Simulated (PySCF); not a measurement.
**SnH3 (SMILES [SnH3]) at UPBE/SBKJC (core potential)**

What is the vertical ionisation energy of SnH3 at UPBE/SBKJC (core potential)? 

The results are computed with PySCF 2.14.0.

6 further runs of the same task are left out: 6 set aside as unsound or not needed.

## Step 1: The molecule

SnH3: 4 atoms, total charge 0, spin state doublet. SMILES: `[SnH3]`. The shape is that of a PBE0-D4/def2-TZVP optimisation.

Bond lengths: Sn1–H2 1.715 Å, Sn1–H3 1.715 Å, Sn1–H4 1.715 Å. Angles: H2–Sn1–H3 109.6°, H2–Sn1–H4 109.6°, H3–Sn1–H4 109.6°.

## Step 2: A single-point energy at UPBE/SBKJC (core potential)

File input.py:

```python
from pyscf import gto, dft

mol = gto.Mole()
mol.atom = '''
Sn     0.529501    -0.399866    -0.513439
H      1.994039     0.020787     2.346473
H     -2.125942    -2.215137    -0.120942
H     -0.292719     2.480266    -1.750453
'''
mol.basis = 'sbkjc'
mol.charge = 0
mol.spin = 1
mol.max_memory = 1860
mol.ecp = {'Sn': 'sbkjc'}
mol.unit = 'bohr'
mol.verbose = 4
mol.build()

mf = dft.UKS(mol)
mf.xc = 'pbe'
mf.grids.level = 5
mf.conv_tol = 1e-10
mf.kernel()
if not mf.converged:
    mf = mf.newton().run(mf.mo_coeff, mf.mo_occ)

e_tot = mf.e_tot
print('Final energy', e_tot)
```

Started as:

```console
OMP_NUM_THREADS=1 python input.py
```

The program printed:

```text
PySCF version 2.14.0

[INPUT] num. atoms = 4
[INPUT] num. electrons = 7
[INPUT] charge = 0
[INPUT] spin (= nelec alpha-beta = 2S) = 1
[INPUT] symmetry False subgroup None
[INPUT] Mole.unit = bohr
[INPUT] Symbol           X                Y                Z      unit          X                Y                Z       unit  Magmom
[INPUT]  1 Sn     0.280199862359  -0.211599974622  -0.271700217998 AA    0.529501000000  -0.399866000000  -0.513439000000 Bohr   0.0
[INPUT]  2 H      1.055199996486   0.011000006683   1.241700037639 AA    1.994039000000   0.020787000000   2.346473000000 Bohr   0.0
[INPUT]  3 H     -1.125000058138  -1.172200019466  -0.063999750243 AA   -2.125942000000  -2.215137000000  -0.120942000000 Bohr   0.0
[INPUT]  4 H     -0.154900224003   1.312500244220  -0.926299836387 AA   -0.292719000000   2.480266000000  -1.750453000000 Bohr   0.0

nuclear repulsion = 4.26942047685238
number of shells = 10
number of NR pGTOs = 29
number of NR cGTOs = 14
basis = sbkjc
ecp = {'Sn': 'sbkjc'}

******** <class 'pyscf.dft.uks.UKS'> ********
method = UKS
initial guess = minao
damping factor = 0
level_shift factor = 0
DIIS = <class 'pyscf.scf.diis.CDIIS'>
diis_start_cycle = 1
diis_space = 8
diis_damp = 0
SCF conv_tol = 1e-10
SCF conv_tol_grad = None
SCF max_cycles = 50
direct_scf = True
direct_scf_tol = 1e-13
number electrons alpha = 4  beta = 3
XC library pyscf.dft.libxc version 7.0.0
    S. Lehtola, C. Steigemann, M. J.T. Oliveira, and M. A.L. Marques.,  SoftwareX 7, 1–5 (2018)
XC functionals = pbe
    J. P. Perdew, K. Burke, and M. Ernzerhof.,  Phys. Rev. Lett. 77, 3865 (1996)
    J. P. Perdew, K. Burke, and M. Ernzerhof.,  Phys. Rev. Lett. 78, 1396 (1997)
    J. P. Perdew, K. Burke, and M. Ernzerhof.,  Phys. Rev. Lett. 77, 3865 (1996)
    J. P. Perdew, K. Burke, and M. Ernzerhof.,  Phys. Rev. Lett. 78, 1396 (1997)
radial grids:
    Treutler-Ahlrichs [JCP 102, 346 (1995); DOI:10.1063/1.469408] (M4) radial grids

becke partition: Becke, JCP 88, 2547 (1988); DOI:10.1063/1.454033
pruning grids: <function nwchem_prune>
grids dens level: 5
symmetrized grids: False
atomic radii adjust function: <function treutler_atomic_radii_adjust>
small_rho_cutoff = 0
Set gradient conv threshold to 1e-05
tot grids = 117624
init E= -4.73982708555827
[... the frontier-level lines of each cycle are left out ...]

cycle= 1 E= -5.11488017394541  delta_E= -0.375  |g|= 0.0836  |ddm|= 1.25
cycle= 2 E= -5.11907063946491  delta_E= -0.00419  |g|= 0.0614  |ddm|= 0.333
cycle= 3 E= -5.1236554936935  delta_E= -0.00458  |g|= 0.00299  |ddm|= 0.132
cycle= 4 E= -5.12367055892225  delta_E= -1.51e-05  |g|= 0.000607  |ddm|= 0.00889
cycle= 5 E= -5.12367160816198  delta_E= -1.05e-06  |g|= 0.00014  |ddm|= 0.00252
cycle= 6 E= -5.12367166059154  delta_E= -5.24e-08  |g|= 7.6e-06  |ddm|= 0.000623
cycle= 7 E= -5.1236716606923  delta_E= -1.01e-10  |g|= 2.41e-06  |ddm|= 3.59e-05
cycle= 8 E= -5.1236716606989  delta_E= -6.6e-12  |g|= 1.22e-06  |ddm|= 7.36e-06
Extra cycle  E= -5.1236716606989  delta_E= 7.11e-15  |g|= 1.22e-06  |ddm|= 4.85e-06
converged SCF energy = -5.1236716606989  <S^2> = 0.75104912  2S+1 = 2.0010488
Final energy -5.123671660698896
```

It took 1.9 s on 1 thread of Arm Neoverse V2, shared host; peak memory 0.17 GiB.

## Step 3: The singlet cation at the same level

File input.py:

```python
from pyscf import gto, dft

mol = gto.M(
    atom='Sn 0.280200 -0.211600 -0.271700; H 1.055200 0.011000 1.241700; H -1.125000 -1.172200 -0.064000; H -0.154900 1.312500 -0.926300',
    charge=1,
    basis='sbkjc',
    spin=0,
    verbose=4,
    max_memory=1860,
    ecp={'Sn': 'sbkjc'},
)

myscf = dft.RKS(mol, xc='pbe')
myscf.conv_tol = 1e-10
myscf.grids.level = 5
myscf.kernel()
if not myscf.converged:
    myscf = myscf.newton().run(myscf.mo_coeff, myscf.mo_occ)

e_final = myscf.e_tot
print('Final energy', e_final)
```

Started as:

```console
OMP_NUM_THREADS=1 python input.py
```

The program printed:

```text
PySCF version 2.14.0

[INPUT] num. atoms = 4
[INPUT] num. electrons = 6
[INPUT] charge = 1
[INPUT] spin (= nelec alpha-beta = 2S) = 0
[INPUT] symmetry False subgroup None
[INPUT] Mole.unit = angstrom
[INPUT] Symbol           X                Y                Z      unit          X                Y                Z       unit  Magmom
[INPUT]  1 Sn     0.280200000000  -0.211600000000  -0.271700000000 AA    0.529501260103  -0.399866047958  -0.513438588044 Bohr   0.0
[INPUT]  2 H      1.055200000000   0.011000000000   1.241700000000 AA    1.994039006641   0.020786987370   2.346472928872 Bohr   0.0
[INPUT]  3 H     -1.125000000000  -1.172200000000  -0.064000000000 AA   -2.125941890136  -2.215136963215  -0.120942471972 Bohr   0.0
[INPUT]  4 H     -0.154900000000   1.312500000000  -0.926300000000 AA   -0.292718576695   2.480265538492  -1.750453309185 Bohr   0.0

nuclear repulsion = 4.26942076191504
number of shells = 10
number of NR pGTOs = 29
number of NR cGTOs = 14
basis = sbkjc
ecp = {'Sn': 'sbkjc'}

******** <class 'pyscf.dft.rks.RKS'> ********
method = RKS
initial guess = minao
damping factor = 0
level_shift factor = 0
DIIS = <class 'pyscf.scf.diis.CDIIS'>
diis_start_cycle = 1
diis_space = 8
diis_damp = 0
SCF conv_tol = 1e-10
SCF conv_tol_grad = None
SCF max_cycles = 50
direct_scf = True
direct_scf_tol = 1e-13
XC library pyscf.dft.libxc version 7.0.0
    S. Lehtola, C. Steigemann, M. J.T. Oliveira, and M. A.L. Marques.,  SoftwareX 7, 1–5 (2018)
XC functionals = pbe
    J. P. Perdew, K. Burke, and M. Ernzerhof.,  Phys. Rev. Lett. 77, 3865 (1996)
    J. P. Perdew, K. Burke, and M. Ernzerhof.,  Phys. Rev. Lett. 78, 1396 (1997)
    J. P. Perdew, K. Burke, and M. Ernzerhof.,  Phys. Rev. Lett. 77, 3865 (1996)
    J. P. Perdew, K. Burke, and M. Ernzerhof.,  Phys. Rev. Lett. 78, 1396 (1997)
radial grids:
    Treutler-Ahlrichs [JCP 102, 346 (1995); DOI:10.1063/1.469408] (M4) radial grids

becke partition: Becke, JCP 88, 2547 (1988); DOI:10.1063/1.454033
pruning grids: <function nwchem_prune>
grids dens level: 5
symmetrized grids: False
atomic radii adjust function: <function treutler_atomic_radii_adjust>
small_rho_cutoff = 0
Set gradient conv threshold to 1e-05
Initial guess from minao.
tot grids = 117624
init E= -4.73982708219276
  HOMO = -0.285815148582682  LUMO = -0.137299784323633  gap/eV = 4.04131
cycle= 1 E= -4.77895335495458  delta_E= -0.0391  |g|= 0.22  |ddm|= 1.78
  HOMO = -0.55630349328877  LUMO = -0.458911091162375  gap/eV = 2.65018
cycle= 2 E= -4.79202618988917  delta_E= -0.0131  |g|= 0.18  |ddm|= 0.901
  HOMO = -0.554187885180106  LUMO = -0.429147650310534  gap/eV = 3.40252
cycle= 3 E= -4.81222134828913  delta_E= -0.0202  |g|= 0.0174  |ddm|= 0.39
  HOMO = -0.546388724686227  LUMO = -0.425771955904356  gap/eV = 3.28215
cycle= 4 E= -4.81243783345015  delta_E= -0.000216  |g|= 0.000903  |ddm|= 0.0351
  HOMO = -0.54634739368511  LUMO = -0.425745879136813  gap/eV = 3.28173
cycle= 5 E= -4.8124385530354  delta_E= -7.2e-07  |g|= 8.86e-05  |ddm|= 0.0024
  HOMO = -0.546346468656758  LUMO = -0.425774605837882  gap/eV = 3.28093
cycle= 6 E= -4.81243855994727  delta_E= -6.91e-09  |g|= 4.73e-06  |ddm|= 0.000212
  HOMO = -0.54634788163927  LUMO = -0.425774468198503  gap/eV = 3.28097
cycle= 7 E= -4.81243855995617  delta_E= -8.9e-12  |g|= 3.14e-06  |ddm|= 1.54e-05
  HOMO = -0.546347169933154  LUMO = -0.425774484338736  gap/eV = 3.28095
Extra cycle  E= -4.81243855995354  delta_E= 2.63e-12  |g|= 3.72e-06  |ddm|= 1.36e-05
converged SCF energy = -4.81243855995354
Final energy -4.812438559953541
```

Run time: 1.2 s. Hardware: 1 thread of Arm Neoverse V2, shared host; peak memory 0.16 GiB.

## Step 4: Outcome

At UPBE/SBKJC (core potential):

```
                                          quantity        value
                        doublet SnH3: total energy  -5.12367 Eh
                       doublet SnH3: dipole moment       0.11 D
  doublet SnH3: HOMO energy (highest over α and β)     -5.20 eV
   doublet SnH3: LUMO energy (lowest over α and β)     -3.65 eV
                                doublet SnH3: ⟨S²⟩        0.751
                      singlet cation: total energy  -4.81244 Eh
                       singlet cation: HOMO energy    -14.87 eV
                       singlet cation: LUMO energy    -11.59 eV
                     singlet cation: HOMO–LUMO gap      3.28 eV
vertical ionisation energy (to the singlet cation)     8.469 eV
```

**Reading.** Removing an electron at fixed nuclei costs 8.47 eV (817 kJ/mol). Only the singlet of the ionised species was computed; a triplet could lie lower. Mulliken charges (singlet cation) run from +0.07 on H2 to +0.80 on Sn1; they depend strongly on the basis.
